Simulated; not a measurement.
# MgSe+ (doublet): the correlation ladder at distance Se1–Mg2 = 2.638 Å, cc-pVDZ, part 2 of 2

Gaussian basis; cc-pVDZ, core rule «outside noble gas», up to 19 orbitals frozen. The steps go on from the part before.

## 8. CCSDT(Q) on UHF

Contents of in.yaml:

```yaml
crystal:
  periodic: [false, false, false]
  atoms:
    - {symbol: Se, position_ang: [0.000000, 0.000000, 0.000000]}
    - {symbol: Mg, position_ang: [0.000000, 0.000000, 2.638000]}
basis:
  gaussian: {orbitals: cc-pVDZ}
total_charge: 1
magnetization: {spin_polarized: true, initial_magnetization: 1}
correlation: {method: ccsdt_q, electrons: outside_noble_gas}
```

The run is started by

```sh
$ dft run in.yaml --threads 1 --pin off --events-out ev --progress --plain --max-ram 2393MiB
```

Log, shortened:

```text
Functional definition: HF
  name "HF"
  cite "Fock, Z. Phys. 61, 126 (1930) doi:10.1007/BF01340294"
  parent pbe
[...]
844 factors; integrals over basis functions are off by at most 1.9e-7 eV
[...]
mean field -70727.33577855 eV, -2599.1816491516 hartree, gradient 1.3e-6 eV, S^2 1.759412; 22 other end points of the search recorded, 0 dependent functions left out
determinant -70727.33577855 eV, -2599.1816491516 hartree, with singles and doubles -70729.87799581 eV, -2599.2750739128 hartree
determinant -70727.32863935 eV, -2599.1813867911 hartree, with singles and doubles -70730.52481414 eV, -2599.2988440479 hartree
determinant -70726.84757630 eV, -2599.1637080498 hartree, with singles and doubles -70729.48294971 eV, -2599.2605562364 hartree
determinant -70725.71441078 eV, -2599.1220649852 hartree, with singles and doubles -70728.28128815 eV, -2599.2163959887 hartree
determinant -70725.25723802 eV, -2599.1052641959 hartree, with singles and doubles -70728.39773338 eV, -2599.2206752717 hartree
determinant -70725.19121549 eV, -2599.1028379129 hartree, with singles and doubles -70728.45946528 eV, -2599.2229438773 hartree
determinant -70727.33577855 eV, -2599.1816491516 hartree, with singles and doubles -70729.88986184 eV, -2599.2755099814 hartree
determinant -70727.32863935 eV, -2599.1813867911 hartree, with singles and doubles -70730.54754647 eV, -2599.2996794456 hartree
19 core orbitals not correlated: weight in the atoms' cores, before any rotation towards them, 1.000 or more for the frozen orbitals, at most 0.000 for the correlated occupied ones
reference -70727.32863935 eV, -2599.1813867911 hartree; 4, 3 occupied and 22, 23 virtual orbitals, 844 factors
second order -2.55346894 eV of doubles, -0.00000000 eV of singles
cycle   1  -2.91072699 eV  change   -3.6e-1 eV  update   7.6e-2
[...]
cycle  24  -3.35239032 eV  change   -1.4e-7 eV  update   3.2e-7
perturbative correction -0.01065308 eV, -0.0003914933 hartree
Total energy: -70730.69168275 eV, -2599.3049763563 hartree
```

Run time: 37 s. Hardware: 1 thread of Arm Neoverse V1, shared host.

From the report: ⟨S²⟩ of the determinant 1.116 (pure doublet: 0.75); correlation -3.3630 eV; T1 0.083; largest double amplitude 0.16.

## 9. CASSCF and MRCISD+Q, 3 electrons in 3 orbitals

Contents of in.yaml:

```yaml
crystal:
  periodic: [false, false, false]
  atoms:
    - {symbol: Se, position_ang: [0.000000, 0.000000, 0.000000]}
    - {symbol: Mg, position_ang: [0.000000, 0.000000, 2.638000]}
basis:
  gaussian: {orbitals: cc-pVDZ}
total_charge: 1
magnetization: {spin_polarized: false, initial_magnetization: 1}
correlation: {method: fic_mrcisd_q, electrons: outside_noble_gas, active_space: {window: {electrons: 3, orbitals: 3}}}
```

Launched as before.

Log, shortened:

```text
Functional definition: HF
  name "HF"
  cite "Fock, Z. Phys. 61, 126 (1930) doi:10.1007/BF01340294"
  parent pbe
[...]
493 factors; integrals over basis functions are off by at most 9.1e-4 eV
[...]
mean field -70727.11687130 eV, -2599.1736044584 hartree, gradient 1.6e-6 eV, S^2 0.750000; 5 other end points of the search recorded, 0 dependent functions left out
reference -70727.11687130 eV, -2599.1736044584 hartree; 23, 22 occupied and 22, 23 virtual orbitals, 493 factors
state -70727.65356132 eV, -2599.1933274529 hartree
contracted CI cycle   1: correlation 0.00000000 eV, 0.0000000000 hartree, residual 1.18e1 eV
contracted CI cycle   2: correlation -2.75306526 eV, -0.1011732823 hartree, residual 1.65e0 eV
contracted CI cycle   3: correlation -2.82223893 eV, -0.1037153677 hartree, residual 4.62e-1 eV
contracted CI cycle   4: correlation -2.82880749 eV, -0.1039567579 hartree, residual 1.59e-1 eV
contracted CI cycle   5: correlation -2.82973939 eV, -0.1039910043 hartree, residual 6.43e-2 eV
contracted CI cycle   6: correlation -2.82988004 eV, -0.1039961731 hartree, residual 2.42e-2 eV
contracted CI cycle   7: correlation -2.82989617 eV, -0.1039967662 hartree, residual 7.38e-3 eV
contracted CI cycle   8: correlation -2.82989787 eV, -0.1039968287 hartree, residual 2.53e-3 eV
contracted CI cycle   9: correlation -2.82989806 eV, -0.1039968357 hartree, residual 8.25e-4 eV
state -70727.65356132 eV, -2599.1933274529 hartree; corrected -70730.67710658 eV, -2599.3044406920 hartree
Total energy: -70730.67710658 eV, -2599.3044406920 hartree
```

Run time: 3 s. Hardware: 1 thread of Arm Neoverse V1, shared host.

From the report: 5 determinants; active occupations 1.88, 1.00, 0.12.

## 10. CASSCF and NEVPT2, 3 electrons in 3 orbitals

Changes to in.yaml since step 9:

```diff
@@ -9,2 +9,2 @@
 magnetization: {spin_polarized: false, initial_magnetization: 1}
-correlation: {method: fic_mrcisd_q, electrons: outside_noble_gas, active_space: {window: {electrons: 3, orbitals: 3}}}
+correlation: {method: sc_nevpt2, electrons: outside_noble_gas, active_space: {window: {electrons: 3, orbitals: 3}}}
```

Launched as before.

Log:

```text
Functional definition: HF
  name "HF"
  cite "Fock, Z. Phys. 61, 126 (1930) doi:10.1007/BF01340294"
  parent pbe
  exchange = exact_x
  correlation = 0
493 factors; integrals over basis functions are off by at most 9.1e-4 eV
mean field evaluation 1: about -70725.2067 eV, gradient 2.0e1 eV
mean field evaluation 2: about -70725.2149 eV, gradient 2.0e1 eV
mean field evaluation 4: about -70726.6567 eV, gradient 7.6e0 eV
mean field evaluation 8: about -70727.1158 eV, gradient 2.2e-1 eV
mean field evaluation 16: about -70727.0522 eV, gradient 2.9e0 eV
mean field evaluation 32: about -70725.7614 eV, gradient 2.0e0 eV
mean field -70727.11687130 eV, -2599.1736044584 hartree, gradient 1.6e-6 eV, S^2 0.750000; 5 other end points of the search recorded, 0 dependent functions left out
reference -70727.11687130 eV, -2599.1736044584 hartree; 23, 22 occupied and 22, 23 virtual orbitals, 493 factors
state -70727.65356132 eV, -2599.1933274529 hartree
state -70727.65356132 eV, -2599.1933274529 hartree; corrected -70730.18599687 eV, -2599.2863927429 hartree
Total energy: -70730.18599687 eV, -2599.2863927429 hartree
```

Wall time 2.8 s (1 thread of Arm Neoverse V1, shared host).

From the report: 5 determinants; active occupations 1.88, 1.00, 0.12.

## 11. Full CI

Changes to in.yaml since step 10:

```diff
@@ -9,2 +9,2 @@
 magnetization: {spin_polarized: false, initial_magnetization: 1}
-correlation: {method: sc_nevpt2, electrons: outside_noble_gas, active_space: {window: {electrons: 3, orbitals: 3}}}
+correlation: {method: fci, electrons: outside_noble_gas}
```

Launched as before.

Log, shortened:

```text
Functional definition: HF
  name "HF"
  cite "Fock, Z. Phys. 61, 126 (1930) doi:10.1007/BF01340294"
  parent pbe
[...]
844 factors; integrals over basis functions are off by at most 1.9e-7 eV
[...]
mean field -70727.11689192 eV, -2599.1736052164 hartree, gradient 1.5e-6 eV, S^2 0.750000; 4 other end points of the search recorded, 0 dependent functions left out
[...]
unrestricted determinant -70727.33577855 eV, -2599.1816491516 hartree, S^2 1.7594
19 core orbitals not correlated: weight in the atoms' cores, before any rotation towards them, 1.000 or more for the frozen orbitals, at most 0.000 for the correlated occupied ones
reference -70727.11689192 eV, -2599.1736052164 hartree; 4, 3 occupied and 22, 23 virtual orbitals, 844 factors
state -70730.68881535 eV, -2599.3048709814 hartree
Total energy: -70730.68881535 eV, -2599.3048709814 hartree
```

Run time: 3.1 min. Hardware: 1 thread of Arm Neoverse V1, shared host; peak memory 0.96 GiB.

From the report: 9,717,824 determinants, symmetry B2.

## 12. Full CI in the symmetry of the determinant

Changes to in.yaml since step 11:

```diff
@@ -6,3 +6,3 @@
 basis:
-  gaussian: {orbitals: cc-pVDZ}
+  gaussian: {orbitals: cc-pVDZ, occupation: {up: {"A1": 12, "A2": 1, "B1": 5, "B2": 5}, down: {"A1": 12, "A2": 1, "B1": 4, "B2": 5}}}
 total_charge: 1
```

The command is unchanged.

Log, shortened:

```text
Functional definition: HF
  name "HF"
  cite "Fock, Z. Phys. 61, 126 (1930) doi:10.1007/BF01340294"
  parent pbe
[...]
844 factors; integrals over basis functions are off by at most 1.9e-7 eV
[...]
mean field -70727.11689192 eV, -2599.1736052164 hartree, gradient 1.1e-6 eV, S^2 0.750000; 0 other end points of the search recorded, 0 dependent functions left out
[...]
unrestricted determinant -70727.33577855 eV, -2599.1816491516 hartree, S^2 1.7594
19 core orbitals not correlated: weight in the atoms' cores, before any rotation towards them, 1.000 or more for the frozen orbitals, at most 0.000 for the correlated occupied ones
reference -70727.11689192 eV, -2599.1736052164 hartree; 4, 3 occupied and 22, 23 virtual orbitals, 844 factors
state -70730.68881536 eV, -2599.3048709816 hartree
Total energy: -70730.68881536 eV, -2599.3048709816 hartree
```

Wall time 44 s (1 thread of Arm Neoverse V1, shared host); peak memory 0.95 GiB.

From the report: 9,717,824 determinants, symmetry B1.

## 13. How many determinants matter

Natural occupations of the FCI state about the gap (report; correlated orbitals 1 to 10): 1.966, 1.944, 1.874, 0.991, 0.103, 0.029, 0.016, 0.015, 0.013, 0.013. The count of effectively unpaired electrons, Σ n²(2 − n)², is 1.12; a single determinant of this spin has 1.

## 14. The ladder

The yardstick is full CI for this spin, exact in this basis with these frozen cores. Rows without a time are mean-field rows or come out of runs for another level: lower rungs of the coupled-cluster runs, CASSCF and MRCISD of the multireference runs, or the Hartree-Fock search.

Differences are taken before rounding.

| method | energy from the lowest ROHF (kJ/mol) | from FCI (kJ/mol) | time |
| --- | --- | --- | --- |
| ROHF | 0.0 | +344.6 |  |
| UHF | -21.1 | +323.5 | 3.1 s |
| RMP2 | -282.8 | +61.8 |  |
| UMP2 | -266.8 | +77.8 |  |
| CISD | -315.0 | +29.6 | 1.8 s |
| RCCSD | -330.3 | +14.3 |  |
| UCCSD | -331.0 | +13.6 |  |
| RCCSD(T) | -341.4 | +3.3 | 10 s |
| UCCSD(T) | -340.4 | +4.2 | 27 s |
| BCCD(T) | -341.0 | +3.6 | 11 s |
| RCCSDT | -343.7 | +1.0 |  |
| UCCSDT | -343.9 | +0.8 |  |
| RCCSDT(Q) | -344.6 | 0.0 | 18 s |
| UCCSDT(Q) | -344.9 | -0.3 | 37 s |
| CASSCF pair | -51.8 | +292.9 |  |
| NEVPT2 pair | -296.1 | +48.5 | 2.8 s |
| MRCISD pair | -324.8 | +19.8 |  |
| MRCISD+Q pair | -343.5 | +1.1 | 3 s |
| FCI | -344.6 | 0 | 3.1 min |

Among the levels timed on like hardware and quicker than the yardstick, those that no quicker one beats, quickest first: CISD (1.8 s, +29.6 kJ/mol); MRCISD+Q pair (3 s, +1.1 kJ/mol); RCCSDT(Q) (18 s, 0.0 kJ/mol).

## 15. Summary of results

This closing draws on all 2 parts.

```
                         quantity                                                                   value
          FCI from the ROHF energy                                                              -3.5719 eV
                    RMP2 from FCI                                                            +61.8 kJ/mol
                    UMP2 from FCI                                                            +77.8 kJ/mol
                   RCCSD from FCI                                                            +14.3 kJ/mol
                RCCSD(T) from FCI                                                             +3.3 kJ/mol
                UCCSD(T) from FCI                                                             +4.2 kJ/mol
               RCCSDT(Q) from FCI                                                              0.0 kJ/mol
               UCCSDT(Q) from FCI                                                             -0.3 kJ/mol
             NEVPT2 pair from FCI                                                            +48.5 kJ/mol
           MRCISD+Q pair from FCI                                                             +1.1 kJ/mol
levels within 1 kcal/mol (43 meV)  RCCSD(T), BCCD(T), RCCSDT, UCCSDT, RCCSDT(Q), UCCSDT(Q), MRCISD+Q pair
                    T1 diagnostic                                                                   0.034
   effectively unpaired electrons                                                                    1.12
```

**Reading.** RCCSD(T) lands +3.3 kJ/mol from the yardstick (0.9 % of the correlation energy). UCCSDT(Q) falls below full CI: unrestricted runs freeze a spin-polarised core, another one than full CI's, and coupled cluster isn't variational. One determinant dominates. Of the multireference levels listed MRCISD+Q pair comes nearest in total energy (+1.1 kJ/mol), which doesn't show that its space is the better one. These misses are within one basis, not against nature; the frozen cores of restricted and unrestricted runs differ, which can shift their rows.

Levels on UHF freeze UHF's core orbitals, full CI those of ROHF, so the U rows can settle a little off it for that reason alone.

With open shells the CI space here admits some higher excitations, so it is larger than plain CISD.

RCCSDT(Q) reaches 0.0 kJ/mol from the reference in 18 s, where FCI took 3.1 min; the quickest level in the cost chart, CISD, takes 1.8 s and misses by 29.6 kJ/mol.
